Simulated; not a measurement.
# SiAu3 (Fm-3m): comparison of functionals at one structure, by script

Wanted for SiAu3 (Fm-3m): a comparison of functionals at one structure.

Program: the Python package of the program. The levels of theory stand in the script. These are calculated values, not measurements.

## 1. Starting point

Symmetry: Fm-3m, No. 225, cubic system. Conventional cell: a = 6.571 Å, b = 6.571 Å, c = 6.571 Å, α = 90.00°, β = 90.00°, γ = 90.00°. Around Si (site symmetry m-3m) lie 8 Au at 2.85 Å. Around Au (site symmetry -43m) lie 4 Si at 2.85 Å and 4 Au at 2.85 Å. Au (site symmetry m-3m) has 8 Au at 2.85 Å as nearest neighbours.

POSCAR_siau3, read by the script:

```text
SiAu3
1.0
   0.00000000    3.28573400    3.28573400
   3.28573400    0.00000000    3.28573400
   3.28573400    3.28573400    0.00000000
Si Au
1 3
Direct
   0.00000000    0.00000000    0.00000000
   0.25000000    0.25000000    0.25000000
   0.75000000    0.75000000    0.75000000
   0.50000000    0.50000000    0.50000000
```

## 2. The code

The input, run_xc.py:

```python
"""One structure of SiAu3 under several functionals."""

import dft as az
from ase.io import read
import pandas as pd

SETTINGS = {
    "tolerance": 1e-09,
    "kmesh": (6, 6, 6),
}


def main() -> None:
    atoms = read("POSCAR_siau3", format="vasp")
    system = az.Crystal.from_ase(atoms)

    calc = (
        system.calculation()
        .scf(tolerance=SETTINGS["tolerance"])
        .occupations(az.OccupationsMethod.COLD)
        .kpoints(*SETTINGS["kmesh"])
        .stress()
    )

    rows = []
    for value in ["pbesol", "rpbe", "revpbe", "lda"]:
        data = calc.functional(value).run().report
        rows.append((value, data["free_energy_ev"] / len(data["lattice"]["sites"]), data["n_iterations"], sum(data["stress_gpa"][i][i] for i in range(3)) / 3, data["n_kpoints"]))

    table = pd.DataFrame(rows, columns=["functional", "F/atom (eV)", "iterations", "P (GPa)", "k-points"])
    print(table.round(5).to_string(index=False))


if __name__ == "__main__":
    main()
```

## 3. Running it

Launch:

```
python run_xc.py
```

Standard output:

```text
DeckWarning: basis.ecutwfc = 420 eV, auto-derived from the records' recommended cutoffs: set by Si (normal level)
DeckWarning: output.stress: scf.convergence.dr2_threshold = 1e-9 eV is looser than the 4e-10 eV advised for a printed stress (1e-10 eV for each atom of the cell: 4). What an SCF threshold leaves in a stress goes as its square root, and in the free energy as the threshold itself, and one threshold admits the most on a small cell: of the crystals measured, under no hybrid functional and no lock of [...]
functional  F/atom (eV)  iterations   P (GPa)  k-points
    pbesol  -9910.54460           7  -7.31206        16
      rpbe -10032.15623           8   2.09024        16
    revpbe -10028.88765           7   1.26730        16
       lda  -9800.69548           8 -10.30906        16
```

(Warnings from the package without file and line, shortened.)

It took 11 s on 1 thread of Arm Neoverse V1, shared host; peak memory 0.49 GiB.

## 4. Run by run

From the records of these 4 runs:

```
run  functional  energy (eV/atom)  pressure (GPa)  SCF cycles  CPU time (s)
  1      pbesol        -9910.5446           -7.31           7           2.2
  2        rpbe       -10032.1562            2.09           8           2.3
  3      revpbe       -10028.8876            1.27           7           2.2
  4         lda        -9800.6955          -10.31           8           2.2
```

Energies are free energies F = E - TS of the smeared occupations. Totals hang on method, basis and potentials, so only like runs compare.

## 5. Summary of results

| quantity | value |
| --- | --- |
| runs compared | 4 |
| pressure at this cell | -10.3 (lda) to 2.1 GPa (rpbe) |

In words: From lowest to highest: LDA (-10.3 GPa), PBEsol (-7.3 GPa), revPBE (1.3 GPa) and RPBE (2.1 GPa). At a fixed cell a lower pressure usually means a smaller equilibrium volume, so LDA prefers the smallest cell and RPBE the largest. For a metal this k-point mesh is coarse: on a finer one energies can move by several to tens of meV an atom and pressures by half a GPa or more, differences at one mesh by less. Pressure is positive in compression. Spin-orbit coupling, which matters for elements this heavy, is left out. The structure comes from a database of computed cells and needn't be a stable or known phase. Total energies of different functionals can't be compared; pressures, moments and gaps at this one structure can.
